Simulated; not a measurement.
# YGa2: response to strain

YGa2 is deformed so: zz strain of -1 %. What stress and forces result, by LAPW, PAW and all-electron datasets made for the crystal?

Computed with an electronic-structure code (DFT LDA, scalar-relativistic, unless a step's input says otherwise).

### 1 The structure to begin with

Symmetry: P6/mmm, No. 191, hexagonal system. Conventional cell: a = 4.211 Å, b = 4.211 Å, c = 4.112 Å, α = 90.00°, β = 90.00°, γ = 120.00°. Y (site symmetry 6/mmm) has 12 Ga at 3.18 Å in its first shell of neighbours. Ga (site symmetry -6m2) has 3 Ga at 2.43 Å in its first shell of neighbours.

Structure file:

```xyz
3
Lattice="4.2110 0.0000 0.0000 -2.1055 3.6468 0.0000 0.0000 0.0000 4.1120" Properties=species:S:1:pos:R:3 pbc="T T T"
Y     0.0000    0.0000    0.0000
Ga    0.0000    2.4312    2.0560
Ga    2.1055    1.2156    2.0560
```

Atoms are numbered in the order of the input: Y1, Ga2, Ga3.

### 2 The deformed structure

Space group P6/mmm before, P6/mmm after.

### 3 LAPW, all electrons

input.yaml

```yaml
crystal:
  lattice:
    - [4.2109987116, 0.0, 0.0]
    - [-2.1054993558, 3.6468318596, 0.0]
    - [0.0, 0.0, 4.07088]
  atoms:
    - { symbol: "Y", position: [0.0, 0.0, 0.0] }
    - { symbol: Ga, position: [0.3333333333, 0.6666666667, 0.5] }
    - { symbol: Ga, position: [0.6666666667, 0.3333333333, 0.5] }
kpoints:
  mp_grid: { grid: [11, 11, 10] }
  band_path:
    path:
      - [0.0, 0.0, 0.0]
      - [0.5, 0.0, 0.0]
      - [0.3333333333, 0.3333333333, 0.0]
      - [0.0, 0.0, 0.0]
      - [0.0, 0.0, 0.5]
      - [0.5, 0.0, 0.5]
      - [0.3333333333, 0.3333333333, 0.5]
      - [0.0, 0.0, 0.5]
      - [0.5, 0.0, 0.5]
    npoints: 5
scf:
  occupations: { method: fermi_dirac, width: 0.03 }
hamiltonian:
  xc: lda
  pseudopotentials: { kind: all_electron, lapw: { basis_error: 0.001 } }
output:
  forces: true
  stress: true
  eigenvalues: true
```

Run with:

```console
> dft run input.yaml --threads 1 --pin off --max-ram 4096MiB --backend cpu --events-out ev --progress --plain --runs-dir out
```

Log (excerpt; [...] marks lines left out):

```text
LAPW: plane waves up to 9.281 Å⁻¹, error target 1.0e-3 eV per atom; small_component_spin mean_spin; Ga in spheres of 1.216 Å, 21 of its electrons in bands, Dirac shells []; Y in spheres of 1.216 Å, 29 of its electrons in bands, Dirac shells []
[...]
Pseudopotentials: kind: all_electron
Pseudopotential: Y, LAPW, valence charge 29, Koelling and Harmon's equation, gaussian nucleus
Pseudopotential: Ga, LAPW, valence charge 21, Koelling and Harmon's equation, gaussian nucleus
Functional definition: SPW92
[...]
Crystal: 3 atoms, lattice volume = 62.516 Å³
Basis set: ecut = 328.21510797921354 eV, 865 PW (Γ), exchange–correlation at level 2
Bands: 43, of which v1, the nominal top of the filled ones, is band 36 counted from 1 (35 counted from 0)
Symmetry: 24 space group operations
Space group: P6/mmm (ITA 191), of the structure as read, at distance tolerance 4.0e-5 Å
k-points: 96 of 1210
[...]
SCF iter   1: F=—  HF=-197666.629628 eV  |F-HF|=—  |Δ(HF+E_count)|=         —  Δρ=2.01e-2  dr2=4.15e-1  ethr=5.84e-4  ⟨swp⟩=2.7  Hψ=25497  notcnv=0
[...]
SCF iter   9: F=-197666.350481 eV  HF=-197666.350481 eV  |F-HF|=2.62e-8  |Δ(HF+E_count)|=   1.17e-7  Δρ=1.10e-5  dr2=9.40e-8  ethr=1.07e-9  ⟨swp⟩=2.5  Hψ=11488  notcnv=0
[...]
NSCF: frozen V_eff on 41 k-points
SCF converged after 9 iterations
Free energy (F): -197666.350481 eV
[...]
E sigma→0 (E₀):  -197666.348336 eV
Entropy (-TS):   -0.004288 eV (-1.429 meV/atom)
Fermi energy:    12.446217 eV
[...]
--- Forces (eV/Å), atoms counted from 1 ---
  atom   1  Y     -0.00000000     0.00000000     0.00000000
  atom   2  Ga    -0.00000000    -0.00000000     0.00000000
  atom   3  Ga    -0.00000000     0.00000000     0.00000000
[...]
--- Stress (GPa, compression-positive) ---
       -6.113687      -0.000000       0.000000
       -0.000000      -6.113687       0.000000
        0.000000       0.000000      -3.541446
  P = ⅓ Tr σ = -5.2563 GPa (-52.563 kbar)
--- Band table (eV; the first three rows and the last of 96) ---
[...]
```

It took 1.8 min on 1 thread of Arm Neoverse V1, shared host; peak memory 0.74 GiB.

Read from it: pressure -5.26 GPa; no gap.

### 4 PAW with frozen cores

input.yaml

```yaml
crystal:
  lattice:
    - [4.2109987116, 0.0, 0.0]
    - [-2.1054993558, 3.6468318596, 0.0]
    - [0.0, 0.0, 4.07088]
  atoms:
    - { symbol: "Y", position: [0.0, 0.0, 0.0] }
    - { symbol: Ga, position: [0.3333333333, 0.6666666667, 0.5] }
    - { symbol: Ga, position: [0.6666666667, 0.3333333333, 0.5] }
kpoints:
  mp_grid: { grid: [11, 11, 10] }
scf:
  occupations: { method: fermi_dirac, width: 0.03 }
hamiltonian:
  xc: lda
  pseudopotentials: { kind: paw }
output:
  forces: true
  stress: true
  eigenvalues: true
  efg: { contact_densities: true }
  write_density: true
  write_potential: true
  elf: true
  volumetric_format: npy
```

Run with:

```console
> dft run input.yaml --threads 1 --pin off --max-ram 4096MiB --backend cpu --events-out ev --progress --plain --runs-dir out
```

Log:

```text
Y: output.efg is read without spin–orbit coupling, which moves field gradients at and beside such atoms by some per cent and up to a factor of two; PAW files take it under magnetization.noncollinear and magnetization.spin_orbit
Engine: dft
Pseudopotentials: kind: paw
Pseudopotential: Y, paw, valence charge 11, recommended cutoff 420 eV (normal)
Pseudopotential: Ga, paw, valence charge 13, recommended cutoff 420 eV (normal)
Functional definition: SPW92
  exchange = slater_x
  correlation = pw_c
Crystal: 3 atoms, lattice volume = 62.516 Å³
Basis set: ecut = 420 eV, 1207 PW (Γ)
Bands: 23, of which v1, the nominal top of the filled ones, is band 19 counted from 1 (18 counted from 0)
Symmetry: 24 space group operations
Space group: P6/mmm (ITA 191), of the structure as read, at distance tolerance 4.0e-5 Å
k-points: 96 of 1210
Non-local potential: Y, projectors of the file, l = 0: 3, l = 1: 2, l = 2: 2, l = 3: 1
Non-local potential: Ga, projectors of the file, l = 0: 2, l = 1: 2, l = 2: 3, l = 3: 1
PAW form: soft (Blöchl's): semilocal exchange-correlation on the pseudo side does not see the compensation charge
PAW frozen core: Y, regenerated for the run's functional, and the local potential with it (the file was generated under x = pbe(κ = 0.804, μ = 0.2195149727645171), c = pbe(β = 0.06672455060314922))
PAW frozen core: Ga, regenerated for the run's functional, and the local potential with it (the file was generated under x = pbe(κ = 0.804, μ = 0.2195149727645171), c = pbe(β = 0.06672455060314922))
PAW one-centre angular grid: Y, 590 points (default); XC on 64 Gauss nodes
PAW one-centre angular grid: Ga, 590 points (default); XC on 64 Gauss nodes
Initial density: superposition of atomic densities (neutral atoms: chi_scale 0, normalization atom), corrected by the library's trained network
Initial wavefunctions: pseudopotential atomic-orbital guess
Functional: x = slater, c = lda
SCF iter   1: F=—  HF=-11161.702436 eV  |F-HF|=—  |Δ(HF+E_count)|=         —  Δρ=7.18e-3  dr2=2.95e-2  ethr=1.77e-3  ⟨swp⟩=6.0  Hψ=9339  notcnv=0
preconditioner: auto → Kerker (q_TF=auto, 2.500 Å⁻¹)  [metal: Δε(μ)=0.042 eV  Ē_g=16.041 eV  σ=0.030 eV  W_gap=0.32  n_scr=20 (ndim 8)  ℏωp=27.8 eV  f_vac=0.000  D(μ)=1.46/eV (n_scr^D=8)]
SCF iter   2: F=—  HF=-11161.696124 eV  |F-HF|=—  |Δ(HF+E_count)|=   6.31e-3  Δρ=3.82e-3  dr2=1.09e-2  ethr=7.98e-5  ⟨swp⟩=1.8  Hψ=3186  notcnv=0  defer=10
SCF iter   3: F=—  HF=-11161.693308 eV  |F-HF|=—  |Δ(HF+E_count)|=   2.82e-3  Δρ=8.95e-4  dr2=2.61e-4  ethr=2.94e-5  ⟨swp⟩=2.0  Hψ=3076  notcnv=0  defer=10
SCF iter   4: F=—  HF=-11161.692892 eV  |F-HF|=—  |Δ(HF+E_count)|=   4.17e-4  Δρ=4.17e-4  dr2=9.74e-5  ethr=7.05e-7  ⟨swp⟩=2.0  Hψ=3471  notcnv=0  defer=10
SCF iter   5: F=—  HF=-11161.692860 eV  |F-HF|=—  |Δ(HF+E_count)|=   3.18e-5  Δρ=1.08e-4  dr2=8.88e-6  ethr=2.63e-7  ⟨swp⟩=2.0  Hψ=3468  notcnv=0  defer=10
SCF iter   6: F=—  HF=-11161.692859 eV  |F-HF|=—  |Δ(HF+E_count)|=   5.89e-7  Δρ=3.92e-5  dr2=1.08e-6  ethr=2.40e-8  ⟨swp⟩=2.1  Hψ=3524  notcnv=0  defer=10
SCF iter   7: F=-11161.692859 eV  HF=-11161.692859 eV  |F-HF|=4.57e-9  |Δ(HF+E_count)|=   2.54e-7  Δρ=6.59e-6  dr2=2.43e-8  ethr=2.70e-10  ⟨swp⟩=6.5  Hψ=14858  notcnv=0
SCF 1 converged in 7 iterations: F = -11161.692859 eV  dr2 = 2.43e-8
SCF converged after 7 iterations
Free energy (F): -11161.692859 eV
Harris-Foulkes:  -11161.692859 eV  (|F-HF|=4.57e-9)
Internal energy: -11161.688564 eV  (E = F + TS)
E sigma→0 (E₀):  -11161.690711 eV
Entropy (-TS):   -0.004295 eV (-1.432 meV/atom)
Fermi energy:    10.432534 eV
--- Per-component energies (eV) ---
  E_band       = -158.965441
  E_kinetic    = 539.059397
  E_local      = -4425.384020  (includes V_loc(G=0)·N_el)
  E_nonlocal   = 902.388655
  E_hartree    = 2009.982864
  E_xc         = -311.576724
  E_vxc        = -318.568913  (∫ρ·V_xc dr)
  E_paw        = -6545.312374  (= ΣΔE_a)
  E_vpaw       = -876.421971  (= ΣTr[D̂ρ^β])
  E_aug_tail   = -0.000239  (compensation charges beyond the density's cutoff)
  E_ewald      = -3334.632669
  E_core_change = 3.786546  (= ΣΔE_core)
  E_smearing   = -0.004295  (= −TS)
  E_closure    = -0.000000  (closes the sum)
  Σ components = -11161.692859   (vs F -11161.692859, Δ=0.00e0)
--- Forces (eV/Å), atoms counted from 1 ---
  atom   1  Y      0.00000000    -0.00000000     0.00000000
  atom   2  Ga    -0.00000000    -0.00000000     0.00000000
  atom   3  Ga    -0.00000000     0.00000000     0.00000000
  max |Σ_I F_I| component: 5.55e-17 eV/Å
--- Stress (GPa, compression-positive) ---
       -6.125326      -0.000000       0.000000
       -0.000000      -6.125326       0.000000
        0.000000       0.000000      -3.551432
  P = ⅓ Tr σ = -5.2674 GPa (-52.674 kbar)
--- PAW observables at the nuclei: V_zz in 10²¹ V/m², potentials from the cell's mean, atoms counted from 1 ---
  atom   1  Y  V_zz =    +0.811821   η = 0.0000   by run symmetry: allowed
            electrostatic potential = -5716.506660 V   contact ρ = 441920.549887 e/Å³
  atom   2  Ga V_zz =    +0.107962   η = 0.0000   by run symmetry: allowed
            electrostatic potential = -4134.302166 V   contact ρ = 186472.098901 e/Å³
  atom   3  Ga V_zz =    +0.107962   η = 0.0000   by run symmetry: allowed
            electrostatic potential = -4134.302166 V   contact ρ = 186472.098901 e/Å³
--- Band table (eV; the first three rows and the last of 96) ---
  k-point 0: bands = ["-32.0207", "-12.0726", "-12.0038", "-12.0038", "-4.4099", "-4.3374", "-4.3374", "-4.2829", "-4.2829", "-4.1459", "-4.1459", "-4.0188", "-4.0188", "-3.9652", "0.6216", "9.5379", "9.5379", "10.2850", "10.4986", "11.4170", "13.4279", "13.4279", "14.2531"]
  k-point 1: bands = ["-32.0202", "-12.0844", "-12.0028", "-12.0028", "-4.4080", "-4.3373", "-4.3373", "-4.2841", "-4.2841", "-4.1471", "-4.1471", "-4.0179", "-4.0179", "-3.9635", "0.7050", "9.3347", "9.6231", "9.6231", "11.2222", "11.4872", "12.8248", "12.8248", "15.0261"]
  k-point 2: bands = ["-32.0190", "-12.1151", "-12.0002", "-12.0002", "-4.4029", "-4.3371", "-4.3371", "-4.2872", "-4.2872", "-4.1504", "-4.1504", "-4.0158", "-4.0158", "-3.9590", "0.9398", "8.1921", "9.8756", "9.8756", "11.6928", "11.9457", "12.1160", "12.1160", "14.3810"]
  k-point 95: bands = ["-32.0101", "-12.1624", "-12.0698", "-12.0517", "-4.6129", "-4.4132", "-4.3807", "-4.3458", "-4.1745", "-4.1360", "-3.9955", "-3.9826", "-3.9719", "-3.8052", "3.6825", "4.3178", "7.8072", "9.0923", "9.1695", "13.3686", "13.8757", "14.5413", "14.5982"]
```

Run time: 14 s. Hardware: 1 thread of Arm Neoverse V1, shared host; peak memory 0.45 GiB.

Result: pressure -5.27 GPa; no gap; Vzz Y1 0.81 (η = 0.00), Ga2 0.11 (η = 0.00) (10²¹ V/m²).

Density in a lattice plane of the grid's cell (edges 4.21 and 4.21 Å, at 0.500 of the third edge), which holds Ga.

Values in e/Å³, 12 rows by 12 columns:
```
 0.08  0.09  0.14  0.22  0.36  0.52  0.52  0.36  0.22  0.13  0.10  0.08
 0.10  0.14  0.22  0.47  1.21  2.03  1.06  0.44  0.22  0.14  0.10  0.10
 0.15  0.22  0.47  2.61 13.73 12.30  1.71  0.45  0.22  0.16  0.14  0.13
 0.24  0.36  1.21 13.73 39.46 13.33  1.05  0.36  0.24  0.22  0.22  0.22
 0.34  0.52  2.03 12.30 13.33  2.14  0.52  0.36  0.36  0.45  0.44  0.36
 0.39  0.52  1.06  1.71  1.05  0.52  0.39  0.52  1.05  1.71  1.06  0.52
 0.34  0.36  0.44  0.45  0.36  0.36  0.52  2.14 13.33 12.30  2.03  0.52
 0.24  0.22  0.22  0.22  0.24  0.36  1.05 13.33 39.46 13.73  1.21  0.36
 0.15  0.13  0.14  0.16  0.22  0.45  1.71 12.30 13.73  2.61  0.47  0.22
 0.10  0.10  0.10  0.14  0.22  0.44  1.06  2.03  1.21  0.47  0.22  0.14
 0.08  0.08  0.10  0.13  0.22  0.36  0.52  0.52  0.36  0.22  0.14  0.09
 0.07  0.08  0.10  0.15  0.24  0.34  0.39  0.34  0.24  0.15  0.10  0.08
```
Columns run along the first of these edges and rows up along the second, over one cell in 12 and 12 even steps from the bottom left corner. Atoms in the plane (fractional): Ga at (0.33, 0.67), Ga at (0.67, 0.33).

ELF in the same plane.

Ten even steps from ' ' (0.03) to '@' (0.52):
```
::----++**##%%%%%%%%########%%%%%%%%##**==----::
--==++**######******++++++****######**++==------
==++**####**++++====--====++++**####**++++======
**######**++==--::....::--==++**######**++++++++
##%%##**++==::..      ..--==++**##%%####******##
@@@@##**==::....::..  ..--++**##%%@@%%########%%
@@%%**++--..  ..::..  ::==**##@@@@%%##******##@@
@@%%**++--..        ::==**##@@@@##**++++++**##%%
@@%%**++--..    ..::==**##@@%%##**++++++++++**%%
@@%%**++==------==++**%%@@%%**++==------==++**%%
@@%%**++++++++++**##%%@@##**==::..    ..--++**%%
@@%%##**++++++**##@@@@##**==::        ..--++**%%
@@@@##******##%%@@@@##**==::  ..::..  ..--++**%%
@@%%########%%@@%%##**++--..  ..::....::==**##@@
####******####%%##**++==--..      ..::==++**##%%
**++++++++**######**++==--::....::--==++**######
========++++**####**++++====--====++++**####**++
--------==++**######****++++++******######**++==
::::----==**##%%%%%%%%########%%%%%%%%##**++----
::::--==++**##@@@@@@@@@@@@@@@@@@@@@@##**++==--::
```
Columns run along the first of these edges and rows up along the second, over one cell in 24 and 20 even steps from the bottom left corner. Atoms in the plane (fractional): Ga at (0.33, 0.67), Ga at (0.67, 0.33).

Both are smooth fields of the valence electrons: close to the nuclei they are not physical.

Outside the cores ELF peaks at 0.57 between the atoms, 1.5 Å from Ga; 0.49 beside Ga, off the lines to its neighbours, 1.5 Å from Ga.

### 5 Datasets made for this crystal

Changes to input.yaml since step 4:

```diff
@@ -15,3 +15,3 @@
   xc: lda
-  pseudopotentials: { kind: paw }
+  pseudopotentials: { kind: all_electron, datasets: crystal }
 output:
@@ -21,5 +21 @@
   efg: { contact_densities: true }
-  write_density: true
-  write_potential: true
-  elf: true
-  volumetric_format: npy
```

Run with:

```console
> dft run input.yaml --threads 1 --pin off --max-ram 4096MiB --backend cpu --events-out ev --progress --plain --runs-dir out
```

Log (excerpt; [...] marks lines left out):

```text
[...]
Y: output.efg is read without spin–orbit coupling, which moves field gradients at and beside such atoms by some per cent and up to a factor of two; PAW files take it under magnetization.noncollinear and magnetization.spin_orbit
[...]
Pseudopotentials: kind: all_electron
Pseudopotential: Y, paw, valence charge 11, recommended cutoff 300 eV (normal), Koelling and Harmon's equation, gaussian nucleus
Pseudopotential: Ga, paw, valence charge 13, recommended cutoff 300 eV (normal), Koelling and Harmon's equation, gaussian nucleus
Functional definition: SPW92
[...]
Crystal: 3 atoms, lattice volume = 62.516 Å³
Basis set: ecut = 300 eV, 737 PW (Γ)
Bands: 23, of which v1, the nominal top of the filled ones, is band 19 counted from 1 (18 counted from 0)
Symmetry: 24 space group operations
Space group: P6/mmm (ITA 191), of the structure as read, at distance tolerance 4.0e-5 Å
[...]
       -6.111828      -0.000000       0.000000
       -0.000000      -6.111828       0.000000
        0.000000       0.000000      -3.543637
  P = ⅓ Tr σ = -5.2558 GPa (-52.558 kbar)
--- PAW observables at the nuclei: V_zz in 10²¹ V/m², potentials from the cell's mean, atoms counted from 1 ---
  atom   1  Y  V_zz =    +0.835984   η = 0.0000   by run symmetry: allowed
            electrostatic potential = -5712.396469 V   contact ρ = 441980.708359 e/Å³
  atom   2  Ga V_zz =    +0.020538   η = 0.0000   by run symmetry: allowed
            electrostatic potential = -4130.904020 V   contact ρ = 186538.674936 e/Å³
  atom   3  Ga V_zz =    +0.020538   η = 0.0000   by run symmetry: allowed
            electrostatic potential = -4130.904020 V   contact ρ = 186538.674936 e/Å³
--- Band table (eV; the first three rows and the last of 96) ---
  k-point 0: bands = ["-30.0070", "-10.0566", "-9.9878", "-9.9878", "-2.3786", "-2.3018", "-2.3018", "-2.2502", "-2.2502", "-2.1101", "-2.1101", "-1.9855", "-1.9855", "-1.9329", "2.6323", "11.5521", "11.5521", "12.2987", "12.5118", "13.4265"]
[...]
```

Run time: 25 s. Hardware: 1 thread of Arm Neoverse V1, shared host; peak memory 0.64 GiB.

Result: pressure -5.26 GPa; no gap; Vzz Y1 0.84 (η = 0.00), Ga2 0.02 (η = 0.00) (10²¹ V/m²).

### 6 Side by side

Stress (GPa, compression positive):

```
          method     xx     yy     zz    yz    xz    xy
            LAPW  -6.11  -6.11  -3.54  0.00  0.00  0.00
             PAW  -6.13  -6.13  -3.55  0.00  0.00  0.00
crystal datasets  -6.11  -6.11  -3.54  0.00  0.00  0.00
```

```
          method  pressure (GPa)  Vzz Y1 (10²¹ V/m²)  Vzz Ga2 (10²¹ V/m²)  SCF cycles, by the record's count
            LAPW           -5.26                   –                    –                                  9
             PAW           -5.27                0.81                 0.11                                  7
crystal datasets           -5.26                0.84                 0.02                                  9
```

### 7 Summary of results

| quantity | value |
| --- | --- |
| pressure | LAPW -5.26, PAW -5.27, crystal datasets -5.26 GPa |
| largest shear or deviatoric stress (LAPW) | 1.71 GPa |

**Reading.** The largest part of the stress beyond the pressure is 1.71 GPa in size, in the zz component; the atoms are carried along and not relaxed. No run of the undeformed cell stands beside it, so pressure and stress hold what the given cell had before the change, as far as its symmetry allows. PAW: stress within 0.02 GPa of LAPW. Crystal datasets: stress within 0.01 GPa of LAPW.
